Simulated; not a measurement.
# Cs2CdCl3: a trial structure relaxed, part 3 of 4

The task: take a trial cell of Cs2CdCl3 to zero force and stress.

DFT PBE, scalar-relativistic, plane waves, PAW. The steps go on from the part before.

### Step 4. Final relaxation

The end of the coarse run is made exact in the group found at a tolerance of 0.06 Å and reduced to its primitive cell.

Contents of input.yaml:

```yaml
crystal:
  lattice:
    - [8.7131154584, 0.0, 0.0]
    - [-4.3565577292, 7.5457793331, 0.0]
    - [0.0, 0.0, 4.6695947086]
  atoms:
    - { symbol: Cs, position: [0.6666666667, 0.3333333333, 0.5] }
    - { symbol: Cs, position: [0.3333333333, 0.6666666667, 0.5] }
    - { symbol: Cd, position: [0.0, 0.0, 0.5] }
    - { symbol: Cl, position: [0.0, 0.5, 0.0] }
    - { symbol: Cl, position: [0.5, 0.5, 0.0] }
    - { symbol: Cl, position: [0.5, 0.0, 0.0] }
basis:
  ecutwfc: 420
kpoints:
  mp_grid: { grid: [6, 6, 8] }
hamiltonian:
  xc: pbe
scf:
  occupations: { method: gaussian, width: 0.1 }
output:
  forces: true
  stress: true
  eigenvalues: true
relax:
  adjacent_minimum: "off"
  f_tol: 0.01
  max_steps: 80
  cell: { stress_tol: 0.05 }
```

On the command line:

```sh
> dft run input.yaml --threads 1 --pin off --max-ram 2560MiB --backend cpu --events-out ev --progress --plain --runs-dir out
```

What it wrote:

```text
Warning: RAYON_NUM_THREADS=1 ignored (pool sized by the plan → 1); use --threads N
Engine: dft, x86_64-unknown-linux-gnu
Pseudopotentials: kind: paw
Pseudopotential: Cs, paw, valence charge 9, recommended cutoff 420 eV (normal), Cs.paw
Pseudopotential: Cd, paw, valence charge 20, recommended cutoff 420 eV (normal), Cd.paw
Pseudopotential: Cl, paw, valence charge 7, recommended cutoff 420 eV (normal), Cl.paw
Functional definition: PBE
  parameter kappa = 0.804
  parameter beta = 0.06672455060314922
  exchange = pbe_x(kappa = kappa, mu = beta*pi^2/3)
  correlation = pbe_c(beta = beta)
Crystal: 6 atoms, lattice volume = 307.013 Å³
Basis set: ecut = 420 eV, 6105 PW (Γ), exchange–correlation on 120×120×64 points (8 copies of the dense FFT grid, shifted against one another)
Bands: 36, of which v1, the nominal top of the filled ones, is band 30 counted from 1 (29 counted from 0)
Symmetry: 24 space group operations
Space group: P6/mmm (ITA 191), of the structure as read, at distance tolerance 6.7e-5 Å
k-points: 35 of 288
Non-local potential: Cs, projectors of the file, l = 0: 3, l = 1: 2, l = 2: 2, l = 3: 2
Non-local potential: Cd, projectors of the file, l = 0: 3, l = 1: 2, l = 2: 2, l = 3: 1
Non-local potential: Cl, projectors of the file, l = 0: 2, l = 1: 2, l = 2: 2
PAW form: soft (Blöchl's): semilocal exchange-correlation on the pseudo side does not see the compensation charge
PAW one-centre angular grid: Cs, 194 points (default); XC on 64 Gauss nodes
PAW one-centre angular grid: Cd, 590 points (default); XC on 64 Gauss nodes
PAW one-centre angular grid: Cl, 110 points (default); XC on 64 Gauss nodes
Initial density: superposition of atomic densities (neutral atoms: chi_scale 0, normalization atom), corrected by the library's trained network
Initial wavefunctions: pseudopotential atomic-orbital guess
Functional: x = pbe(κ = 0.804, μ = 0.2195149727645171), c = pbe(β = 0.06672455060314922)
SCF iter   1: F=—  HF=-22841.132602 eV  |F-HF|=—  |Δ(HF+E_count)|=         —  Δρ=9.61e-3  dr2=1.75e0  ethr=1.77e-3  ⟨swp⟩=8.6  Hψ=5858  notcnv=0
preconditioner: auto → LDOS  [metal: Δε(μ)=0.023 eV  Ē_g=10.182 eV  σ=0.100 eV  W_gap=0.13  n_scr=44 (ndim 8)  ℏωp=14.5 eV  f_vac=0.252  D(μ)=3.98/eV (n_scr^D=14)  β→1.0]
SCF iter   2: F=—  HF=-22841.016759 eV  |F-HF|=—  |Δ(HF+E_count)|=   1.16e-1  Δρ=1.23e-2  dr2=9.78e-1  ethr=1.77e-3  ⟨swp⟩=3.0  Hψ=1836  notcnv=0  defer=53
SCF iter   3: F=—  HF=-22840.935500 eV  |F-HF|=—  |Δ(HF+E_count)|=   8.13e-2  Δρ=6.24e-3  dr2=5.50e-1  ethr=1.66e-3  ⟨swp⟩=1.9  Hψ=1625  notcnv=0  defer=50
SCF iter   4: F=—  HF=-22840.903464 eV  |F-HF|=—  |Δ(HF+E_count)|=   3.20e-2  Δρ=2.99e-3  dr2=1.64e-1  ethr=9.33e-4  ⟨swp⟩=2.2  Hψ=1340  notcnv=0  defer=53
SCF iter   5: F=—  HF=-22840.912935 eV  |F-HF|=—  |Δ(HF+E_count)|=   9.47e-3  Δρ=4.48e-3  dr2=3.19e-1  ethr=2.78e-4  ⟨swp⟩=1.0  Hψ=1541  notcnv=0  defer=53
SCF iter   6: F=—  HF=-22840.907280 eV  |F-HF|=—  |Δ(HF+E_count)|=   5.65e-3  Δρ=3.80e-3  dr2=2.35e-1  ethr=2.78e-4  ⟨swp⟩=1.0  Hψ=1207  notcnv=0  defer=53
SCF iter   7: F=—  HF=-22840.894371 eV  |F-HF|=—  |Δ(HF+E_count)|=   1.29e-2  Δρ=2.78e-4  dr2=8.19e-4  ethr=2.78e-4  ⟨swp⟩=1.0  Hψ=1207  notcnv=0  defer=53
SCF iter   8: F=—  HF=-22840.894766 eV  |F-HF|=—  |Δ(HF+E_count)|=   3.95e-4  Δρ=7.91e-4  dr2=1.06e-2  ethr=1.39e-6  ⟨swp⟩=2.3  Hψ=1852  notcnv=0  defer=53
SCF iter   9: F=—  HF=-22840.894311 eV  |F-HF|=—  |Δ(HF+E_count)|=   4.55e-4  Δρ=2.20e-4  dr2=8.61e-4  ethr=1.39e-6  ⟨swp⟩=1.4  Hψ=1545  notcnv=0  defer=49
SCF iter  10: F=—  HF=-22840.894275 eV  |F-HF|=—  |Δ(HF+E_count)|=   3.59e-5  Δρ=7.98e-5  dr2=1.15e-4  ethr=1.39e-6  ⟨swp⟩=1.0  Hψ=1219  notcnv=0  defer=49
SCF iter  11: F=—  HF=-22840.894274 eV  |F-HF|=—  |Δ(HF+E_count)|=   1.39e-6  Δρ=1.07e-5  dr2=1.58e-6  ethr=1.95e-7  ⟨swp⟩=1.1  Hψ=1213  notcnv=0  defer=49
SCF iter  12: F=—  HF=-22840.894426 eV  |F-HF|=—  |Δ(HF+E_count)|=   1.52e-4  Δρ=2.32e-6  dr2=5.47e-8  ethr=1.69e-10  ⟨swp⟩=11.3  Hψ=6509  notcnv=0
SCF iter  13: F=-22840.894426 eV  HF=-22840.894426 eV  |F-HF|=7.60e-10  |Δ(HF+E_count)|=   4.17e-9  Δρ=5.77e-7  dr2=1.46e-9  ethr=9.27e-11  ⟨swp⟩=2.4  Hψ=3982  notcnv=0
SCF 1 converged in 13 iterations: F = -22840.894426 eV  dr2 = 1.46e-9
relax step   1: F+E_penalty+E_count = -22840.89442570 eV  Δ(F+E_penalty+E_count) = +0.000e0 eV  max|allowed force component| = 9.999e-19 eV/Å  Δτ_max = 0.0000 Å  P = +0.146 GPa  Ω = 307.013 Å³  (13 SCF iters, dr2 threshold 1.00e-7 eV, accepted)
Crystal: 6 atoms, lattice volume = 308.397 Å³
Initial density: handed on by an earlier stage of this run
Initial wavefunctions: those handed on with the density
iter 1 solved again at ethr=2.23e-6 eV; its pass at ethr=3.10e-3 eV (dr2=1.32e-3 eV) is discarded
SCF iter   1: F=—  HF=-22840.898414 eV  |F-HF|=—  |Δ(HF+E_count)|=         —  Δρ=3.78e-4  dr2=7.27e-4  ethr=2.23e-6  ⟨swp⟩=2.0  Hψ=6054  notcnv=0
preconditioner: auto → LDOS  [metal: Δε(μ)=0.010 eV  Ē_g=10.337 eV  σ=0.100 eV  W_gap=0.06  n_scr=44 (ndim 8)  ℏωp=14.5 eV  f_vac=0.254  D(μ)=18.11/eV (n_scr^D=178)  β→1.0]
SCF iter   2: F=—  HF=-22840.898345 eV  |F-HF|=—  |Δ(HF+E_count)|=   6.96e-5  Δρ=2.35e-4  dr2=1.26e-4  ethr=1.23e-6  ⟨swp⟩=3.0  Hψ=2251  notcnv=0
SCF iter   3: F=—  HF=-22840.898472 eV  |F-HF|=—  |Δ(HF+E_count)|=   1.27e-4  Δρ=7.71e-5  dr2=3.32e-5  ethr=2.13e-7  ⟨swp⟩=2.0  Hψ=1985  notcnv=0
SCF iter   4: F=—  HF=-22840.898469 eV  |F-HF|=—  |Δ(HF+E_count)|=   3.65e-6  Δρ=4.08e-5  dr2=5.69e-6  ethr=5.62e-8  ⟨swp⟩=2.0  Hψ=1435  notcnv=0
SCF iter   5: F=—  HF=-22840.898467 eV  |F-HF|=—  |Δ(HF+E_count)|=   1.42e-6  Δρ=1.09e-5  dr2=9.69e-7  ethr=9.64e-9  ⟨swp⟩=2.0  Hψ=2116  notcnv=0
SCF iter   6: F=-22840.898467 eV  HF=-22840.898467 eV  |F-HF|=1.02e-8  |Δ(HF+E_count)|=   1.61e-7  Δρ=2.42e-6  dr2=3.00e-8  ethr=2.71e-10  ⟨swp⟩=4.5  Hψ=5331  notcnv=0
SCF 2 converged in 6 iterations: F = -22840.898467 eV  dr2 = 3.00e-8
relax step   2: F+E_penalty+E_count = -22840.89846703 eV  Δ(F+E_penalty+E_count) = -4.041e-3 eV  max|allowed force component| = 8.553e-19 eV/Å  Δτ_max = 0.0000 Å  P = +0.126 GPa  Ω = 308.397 Å³  energy of the carried Pulay correction = -4.284e-5 eV  (6 SCF iters, dr2 threshold 1.60e-7 eV, accepted)
Crystal: 6 atoms, lattice volume = 321.422 Å³
Basis set: ecut = 420 eV, 6255 PW (Γ), exchange–correlation on 120×120×64 points (8 copies of the dense FFT grid, shifted against one another)
iter 1 solved again at ethr=8.11e-5 eV; its pass at ethr=3.10e-3 eV (dr2=4.78e-2 eV) is discarded
SCF iter   1: F=—  HF=-22840.928836 eV  |F-HF|=—  |Δ(HF+E_count)|=         —  Δρ=4.04e-3  dr2=4.72e-2  ethr=8.11e-5  ⟨swp⟩=1.1  Hψ=7275  notcnv=0
preconditioner: auto → LDOS  [metal: Δε(μ)=0.026 eV  Ē_g=10.259 eV  σ=0.100 eV  W_gap=0.15  n_scr=44 (ndim 8)  ℏωp=14.2 eV  f_vac=0.278  D(μ)=16.12/eV (n_scr^D=142)  β→1.0]
SCF iter   2: F=—  HF=-22840.928848 eV  |F-HF|=—  |Δ(HF+E_count)|=   1.27e-5  Δρ=4.73e-3  dr2=6.31e-2  ethr=7.99e-5  ⟨swp⟩=2.1  Hψ=2292  notcnv=0
SCF iter   3: F=—  HF=-22840.918753 eV  |F-HF|=—  |Δ(HF+E_count)|=   1.01e-2  Δρ=4.32e-4  dr2=1.90e-3  ethr=7.99e-5  ⟨swp⟩=2.0  Hψ=1364  notcnv=0
SCF iter   4: F=—  HF=-22840.918630 eV  |F-HF|=—  |Δ(HF+E_count)|=   1.23e-4  Δρ=4.62e-4  dr2=5.11e-4  ethr=3.22e-6  ⟨swp⟩=2.1  Hψ=2078  notcnv=0
SCF iter   5: F=—  HF=-22840.918504 eV  |F-HF|=—  |Δ(HF+E_count)|=   1.26e-4  Δρ=1.11e-4  dr2=6.51e-5  ethr=8.67e-7  ⟨swp⟩=2.5  Hψ=2098  notcnv=0
SCF iter   6: F=—  HF=-22840.918625 eV  |F-HF|=—  |Δ(HF+E_count)|=   1.21e-4  Δρ=4.72e-5  dr2=9.02e-6  ethr=1.10e-7  ⟨swp⟩=2.0  Hψ=2027  notcnv=0
SCF iter   7: F=—  HF=-22840.918624 eV  |F-HF|=—  |Δ(HF+E_count)|=   8.75e-7  Δρ=2.48e-5  dr2=5.74e-6  ethr=1.53e-8  ⟨swp⟩=2.0  Hψ=1505  notcnv=0
SCF iter   8: F=—  HF=-22840.918623 eV  |F-HF|=—  |Δ(HF+E_count)|=   2.28e-7  Δρ=1.12e-5  dr2=7.90e-7  ethr=9.72e-9  ⟨swp⟩=1.0  Hψ=1225  notcnv=0
SCF iter   9: F=-22840.918623 eV  HF=-22840.918623 eV  |F-HF|=1.98e-8  |Δ(HF+E_count)|=   8.34e-8  Δρ=2.56e-6  dr2=2.78e-8  ethr=2.15e-10  ⟨swp⟩=7.6  Hψ=6356  notcnv=0
SCF 3 converged in 9 iterations: F = -22840.918623 eV  dr2 = 2.78e-8
relax step   3: F+E_penalty+E_count = -22840.91862335 eV  Δ(F+E_penalty+E_count) = -2.016e-2 eV  max|allowed force component| = 4.216e-19 eV/Å  Δτ_max = 0.0000 Å  P = -0.049 GPa  Ω = 321.422 Å³  energy of the carried Pulay correction = -4.364e-4 eV  (9 SCF iters, dr2 threshold 1.27e-7 eV, accepted)
Crystal: 6 atoms, lattice volume = 321.093 Å³
Basis set: ecut = 420 eV, 6231 PW (Γ), exchange–correlation on 120×120×64 points (8 copies of the dense FFT grid, shifted against one another)
iter 1 solved again at ethr=5.35e-7 eV; its pass at ethr=3.10e-3 eV (dr2=3.16e-4 eV) is discarded
SCF iter   1: F=—  HF=-22840.918797 eV  |F-HF|=—  |Δ(HF+E_count)|=         —  Δρ=2.27e-4  dr2=1.36e-4  ethr=5.35e-7  ⟨swp⟩=2.0  Hψ=6004  notcnv=0
preconditioner: auto → LDOS  [metal: Δε(μ)=0.028 eV  Ē_g=10.303 eV  σ=0.100 eV  W_gap=0.16  n_scr=44 (ndim 8)  ℏωp=14.2 eV  f_vac=0.274  D(μ)=16.80/eV (n_scr^D=142)  β→1.0]
SCF iter   2: F=—  HF=-22840.918798 eV  |F-HF|=—  |Δ(HF+E_count)|=   1.36e-6  Δρ=2.46e-4  dr2=1.31e-4  ethr=2.31e-7  ⟨swp⟩=2.0  Hψ=2106  notcnv=0
SCF iter   3: F=—  HF=-22840.918776 eV  |F-HF|=—  |Δ(HF+E_count)|=   2.26e-5  Δρ=2.19e-5  dr2=4.33e-6  ethr=2.23e-7  ⟨swp⟩=2.0  Hψ=1365  notcnv=0
SCF iter   4: F=—  HF=-22840.918928 eV  |F-HF|=—  |Δ(HF+E_count)|=   1.52e-4  Δρ=1.68e-5  dr2=1.72e-6  ethr=7.35e-9  ⟨swp⟩=2.2  Hψ=1995  notcnv=0
SCF iter   5: F=—  HF=-22840.918927 eV  |F-HF|=—  |Δ(HF+E_count)|=   1.59e-7  Δρ=2.62e-6  dr2=3.84e-8  ethr=2.91e-9  ⟨swp⟩=1.0  Hψ=1260  notcnv=0
SCF iter   6: F=-22840.918927 eV  HF=-22840.918927 eV  |F-HF|=3.49e-10  |Δ(HF+E_count)|=   9.42e-9  Δρ=6.35e-7  dr2=2.50e-9  ethr=2.67e-11  ⟨swp⟩=5.2  Hψ=4959  notcnv=0
SCF 4 converged in 6 iterations: F = -22840.918927 eV  dr2 = 2.50e-9
relax step   4: F+E_penalty+E_count = -22840.91892748 eV  Δ(F+E_penalty+E_count) = -3.041e-4 eV  max|allowed force component| = 3.569e-19 eV/Å  Δτ_max = 0.0000 Å  P = -0.039 GPa  Ω = 321.093 Å³  energy of the carried Pulay correction = -4.264e-4 eV  (6 SCF iters, dr2 threshold 1.57e-8 eV, accepted)
Crystal: 6 atoms, lattice volume = 319.279 Å³
Basis set: ecut = 420 eV, 6207 PW (Γ), exchange–correlation on 120×120×64 points (8 copies of the dense FFT grid, shifted against one another)
iter 1 solved again at ethr=1.27e-6 eV; its pass at ethr=3.10e-3 eV (dr2=7.52e-4 eV) is discarded
SCF iter   1: F=—  HF=-22840.919220 eV  |F-HF|=—  |Δ(HF+E_count)|=         —  Δρ=2.58e-4  dr2=5.45e-4  ethr=1.27e-6  ⟨swp⟩=2.0  Hψ=6015  notcnv=0
preconditioner: auto → LDOS  [metal: Δε(μ)=0.029 eV  Ē_g=10.313 eV  σ=0.100 eV  W_gap=0.16  n_scr=44 (ndim 8)  ℏωp=14.2 eV  f_vac=0.272  D(μ)=16.44/eV (n_scr^D=142)  β→1.0]
SCF iter   2: F=—  HF=-22840.919184 eV  |F-HF|=—  |Δ(HF+E_count)|=   3.60e-5  Δρ=2.41e-4  dr2=2.81e-4  ethr=9.24e-7  ⟨swp⟩=2.8  Hψ=2104  notcnv=0
SCF iter   3: F=—  HF=-22840.919155 eV  |F-HF|=—  |Δ(HF+E_count)|=   2.87e-5  Δρ=9.20e-5  dr2=3.59e-5  ethr=4.77e-7  ⟨swp⟩=2.0  Hψ=2030  notcnv=0
SCF iter   4: F=—  HF=-22840.919155 eV  |F-HF|=—  |Δ(HF+E_count)|=   4.41e-8  Δρ=3.99e-5  dr2=9.29e-6  ethr=6.08e-8  ⟨swp⟩=2.1  Hψ=2108  notcnv=0
SCF iter   5: F=—  HF=-22840.919148 eV  |F-HF|=—  |Δ(HF+E_count)|=   7.47e-6  Δρ=9.82e-6  dr2=5.87e-7  ethr=1.58e-8  ⟨swp⟩=1.0  Hψ=1260  notcnv=0
SCF iter   6: F=—  HF=-22840.919296 eV  |F-HF|=—  |Δ(HF+E_count)|=   1.48e-4  Δρ=4.50e-6  dr2=1.32e-7  ethr=9.94e-10  ⟨swp⟩=2.0  Hψ=1553  notcnv=0
SCF iter   7: F=-22840.919296 eV  HF=-22840.919296 eV  |F-HF|=4.90e-9  |Δ(HF+E_count)|=   3.92e-8  Δρ=1.14e-6  dr2=5.71e-9  ethr=1.44e-11  ⟨swp⟩=4.4  Hψ=5865  notcnv=0
SCF 5 converged in 7 iterations: F = -22840.919296 eV  dr2 = 5.71e-9
relax step   5: F+E_penalty+E_count = -22840.91929589 eV  Δ(F+E_penalty+E_count) = -3.684e-4 eV  max|allowed force component| = 1.156e-18 eV/Å  Δτ_max = 0.0000 Å  P = -0.001 GPa  Ω = 319.279 Å³  energy of the carried Pulay correction = -3.720e-4 eV  (7 SCF iters, dr2 threshold 8.50e-9 eV, accepted)
Basis set: ecut = 420 eV, 6207 PW (Γ), exchange–correlation on 128×128×60 points (8 copies of the dense FFT grid, shifted against one another)
Initial wavefunctions: pseudopotential atomic-orbital guess (no wavefunctions were taken with the density)
iter 1 solved again at ethr=1.10e-7 eV; its pass at ethr=3.10e-3 eV (dr2=6.49e-5 eV) is discarded
SCF iter   1: F=—  HF=-22840.919518 eV  |F-HF|=—  |Δ(HF+E_count)|=         —  Δρ=4.94e-5  dr2=1.20e-6  ethr=1.10e-7  ⟨swp⟩=3.5  Hψ=9464  notcnv=0
preconditioner: auto → LDOS  [metal: Δε(μ)=0.030 eV  Ē_g=10.311 eV  σ=0.100 eV  W_gap=0.17  n_scr=44 (ndim 8)  ℏωp=14.2 eV  f_vac=0.273  D(μ)=16.65/eV (n_scr^D=142)  β→1.0]
SCF iter   2: F=—  HF=-22840.919645 eV  |F-HF|=—  |Δ(HF+E_count)|=   1.26e-4  Δρ=1.10e-5  dr2=2.13e-7  ethr=2.04e-9  ⟨swp⟩=2.0  Hψ=2296  notcnv=0
SCF iter   3: F=—  HF=-22840.919645 eV  |F-HF|=—  |Δ(HF+E_count)|=   4.85e-8  Δρ=7.58e-6  dr2=2.70e-7  ethr=3.61e-10  ⟨swp⟩=2.0  Hψ=2198  notcnv=0
SCF iter   4: F=—  HF=-22840.919645 eV  |F-HF|=—  |Δ(HF+E_count)|=   2.81e-8  Δρ=3.12e-6  dr2=5.64e-8  ethr=3.61e-10  ⟨swp⟩=2.0  Hψ=1435  notcnv=0
SCF iter   5: F=—  HF=-22840.919645 eV  |F-HF|=—  |Δ(HF+E_count)|=   7.64e-9  Δρ=5.58e-7  dr2=2.53e-9  ethr=9.56e-11  ⟨swp⟩=2.0  Hψ=1435  notcnv=0
SCF iter   6: F=—  HF=-22840.919645 eV  |F-HF|=—  |Δ(HF+E_count)|=  2.47e-10  Δρ=1.50e-7  dr2=1.17e-10  ethr=4.29e-12  ⟨swp⟩=2.0  Hψ=1478  notcnv=0
SCF iter   7: F=-22840.919645 eV  HF=-22840.919645 eV  |F-HF|=7.28e-12  |Δ(HF+E_count)|=  2.33e-10  Δρ=5.45e-8  dr2=1.93e-11  ethr=1.00e-12  ⟨swp⟩=7.6  Hψ=5320  notcnv=0
SCF 6 converged in 7 iterations: F = -22840.919645 eV  dr2 = 1.93e-11
relax step   6: F+E_penalty+E_count = -22840.91964464 eV  Δ(F+E_penalty+E_count) = -3.487e-4 eV  max|allowed force component| = 1.373e-18 eV/Å  Δτ_max = 0.0000 Å  P = -0.001 GPa  Ω = 319.279 Å³  stress off target by 6.82e-3 GPa  SCF on the basis re-selected at this cell (its energy is not comparable with the rows above)  (7 SCF iters)
basis re-selected at this cell: Δ(F+E_penalty+E_count) = -3.487e-4 eV, ΔP = +0.000 GPa vs the last step (what re-selecting the basis moved, of the pressure what is left beyond the Pulay correction that the steps carried, after the strain that the cell walked since its last selection, with what the two solves' SCF thresholds leave and, on support functions, any second-order correction that the steps lacked; it is no measure of the basis error at this ecutwfc). The dense FFT grid was sized anew with the basis: this SCF ran on 64×64×30 points, the steps before it on 60×60×32, so part of this shift can come from that change (see relax.cell in the input reference). This SCF's stress stands 6.82e-3 GPa from its target on what of the cell is left free (relax.cell.stress_tol is 5.00e-2 GPa) and its largest allowed force component is 1.37e-18 eV/Å (relax.f_tol is 1.00e-2 eV/Å): within both
SCF converged after 7 iterations
Free energy (F): -22840.919645 eV
Harris-Foulkes:  -22840.919645 eV  (|F-HF|=7.28e-12)
Internal energy: -22840.836407 eV  (E = F + TS)
E sigma→0 (E₀):  -22840.878026 eV
Entropy (-TS):   -0.083238 eV (-13.873 meV/atom)
Fermi energy:    -0.409771 eV
--- Per-component energies (eV) ---
  E_band       = -888.990307
  E_kinetic    = 1272.232951
  E_local      = -6520.775455  (includes V_loc(G=0)·N_el)
  E_nonlocal   = 178.464807
  E_hartree    = 2796.292333
  E_xc         = -844.818340
  E_vxc        = -837.446182  (∫ρ·V_xc dr)
  E_paw        = -16195.175987  (= ΣΔE_a)
  E_vpaw       = -574.051333  (= ΣTr[D̂ρ^β])
  E_aug_tail   = 0.000280  (compensation charges beyond the density's cutoff)
  E_ewald      = -3527.056997
  E_smearing   = -0.083238  (= −TS)
  E_closure    = 0.000000  (closes the sum)
  Σ components = -22840.919645   (vs F -22840.919645, Δ=0.00e0)
--- Forces (eV/Å), atoms counted from 1 ---
  atom   1  Cs    -0.00000000    -0.00000000    -0.00000000
  atom   2  Cs     0.00000000     0.00000000     0.00000000
  atom   3  Cd     0.00000000     0.00000000     0.00000000
  atom   4  Cl    -0.00000000    -0.00000000     0.00000000
  atom   5  Cl     0.00000000    -0.00000000     0.00000000
  atom   6  Cl    -0.00000000     0.00000000     0.00000000
  max |Σ_I F_I| component: 7.23e-20 eV/Å
--- Stress (GPa, compression-positive) ---
        0.002551       0.000000      -0.000000
        0.000000       0.002551       0.000000
       -0.000000       0.000000      -0.006823
  P = ⅓ Tr σ = -0.0006 GPa (-0.006 kbar)
--- Band table (eV; the first three rows and the last of 35) ---
  k-point 0: bands = ["-101.4788", "-62.5439", "-62.5439", "-62.5427", "-19.1837", "-19.1696", "-12.4860", "-12.4860", "-12.4527", "-7.3633", "-7.3290", "-7.3290", "-7.3198", "-7.3198", "-6.1062", "-6.1062", "-5.9540", "-5.9540", "-5.8641", "-5.7905", "-1.2110", "-1.1793", "-0.7817", "-0.7817", "-0.6422", "-0.6422", "-0.5119", "-0.4760", "-0.4760", "-0.3716", "4.0094", "4.0094", "5.4364", "5.8416", "6.6366", "6.9957"]
  k-point 1: bands = ["-101.4788", "-62.5439", "-62.5439", "-62.5427", "-19.1781", "-19.1649", "-12.4774", "-12.4774", "-12.4600", "-7.3552", "-7.3288", "-7.3288", "-7.3224", "-7.3224", "-6.0868", "-6.0868", "-5.9797", "-5.9797", "-5.8961", "-5.8950", "-1.1019", "-1.0822", "-0.7757", "-0.7757", "-0.6566", "-0.6566", "-0.5254", "-0.5254", "-0.5014", "-0.4825", "4.0701", "4.0701", "5.5370", "5.8331", "6.1768", "7.0560"]
  k-point 2: bands = ["-101.4788", "-62.5439", "-62.5439", "-62.5428", "-19.1643", "-19.1536", "-12.4777", "-12.4563", "-12.4563", "-7.3355", "-7.3286", "-7.3286", "-7.3282", "-7.3282", "-6.1267", "-6.0423", "-6.0423", "-6.0387", "-6.0387", "-5.9695", "-0.9571", "-0.8068", "-0.8068", "-0.7934", "-0.6864", "-0.6864", "-0.6522", "-0.5966", "-0.5966", "-0.4758", "4.2285", "4.2285", "4.3846", "6.2363", "6.9974", "7.1138"]
  k-point 34: bands = ["-101.4788", "-62.5439", "-62.5439", "-62.5428", "-19.1410", "-19.1410", "-12.4654", "-12.4654", "-12.4259", "-7.3373", "-7.3373", "-7.3272", "-7.3272", "-7.3079", "-6.2452", "-6.2452", "-6.1404", "-6.0519", "-6.0519", "-5.9585", "-0.9167", "-0.9167", "-0.8541", "-0.7248", "-0.7188", "-0.7015", "-0.7015", "-0.5053", "-0.5053", "-0.3635", "3.0660", "4.6306", "4.6306", "6.9022", "6.9467", "6.9467"]
--- Relaxed structure (5 steps of the walk, 5 accepted, 1 SCFs on fresh bases) ---
  F+E_penalty+E_count = -22840.91964464 eV   max|allowed force component| = 1.373e-18 eV/Å   (the final SCF, on the basis selected at the relaxed cell)
  cell:  # Å, volume = 319.2795 Å³
    - [9.105283285005592, -1.0364550222065525e-34, -4.14582008882621e-35]
    - [-4.552641642502796, 7.885406633468668, -3.755938630600948e-19]
    - [-2.2218573416128505e-35, -2.324307454681016e-19, 4.446860041950122]
  atoms:
    - { symbol: Cs, position: [0.6666666666666666, 0.3333333333333333, 0.5] }
    - { symbol: Cs, position: [0.3333333333333333, 0.6666666666666667, 0.5] }
    - { symbol: Cd, position: [1.0532429383367696e-35, -3.912045199536573e-35, 0.5] }
    - { symbol: Cl, position: [2.7755575615628914e-17, 0.5, -1.2037062152420224e-35] }
    - { symbol: Cl, position: [0.5, 0.5, -1.2037062152420224e-35] }
    - { symbol: Cl, position: [0.49999999999999994, -3.154960274333358e-35, 7.160425228155833e-38] }
```

Wall time 2.7 min (1 thread of Intel Xeon at 2.80GHz (Skylake/Cascade Lake), shared host); peak memory 0.75 GiB.

Step by step:

```
step  energy from step 1 (eV/cell)  largest force component (eV/Å)  pressure (GPa)  volume (Å³)
   1                        0.0000                          0.0000            0.15       307.01
   2                       -0.0040                          0.0000            0.13       308.40
   3                       -0.0242                          0.0000           -0.05       321.42
   4                       -0.0245                          0.0000           -0.04       321.09
   5                       -0.0249                          0.0000            0.00       319.28
   6                       -0.0252                          0.0000            0.00       319.28
```

Step 1 is the start. Step 6 repeats the geometry before it on a plane-wave basis chosen anew for that cell, so its energy need not be comparable with the rows above.

|  | before | after | change |
| --- | --- | --- | --- |
| a (Å) | 8.713 | 9.105 | +4.5 % |
| b (Å) | 8.713 | 9.105 | +4.5 % |
| c (Å) | 4.670 | 4.447 | -4.8 % |
| volume (Å³/atom) | 51.17 | 53.21 | +4.0 % |
| shortest distance (Å) | 3.432 | 3.443 | +0.3 % |
| space group (0.01 Å) | P6/mmm | P6/mmm | same |

Forces and stress were held to the start's 24 operations: a distortion of lower symmetry was not tested.

(Continued in part 4 of 4.)
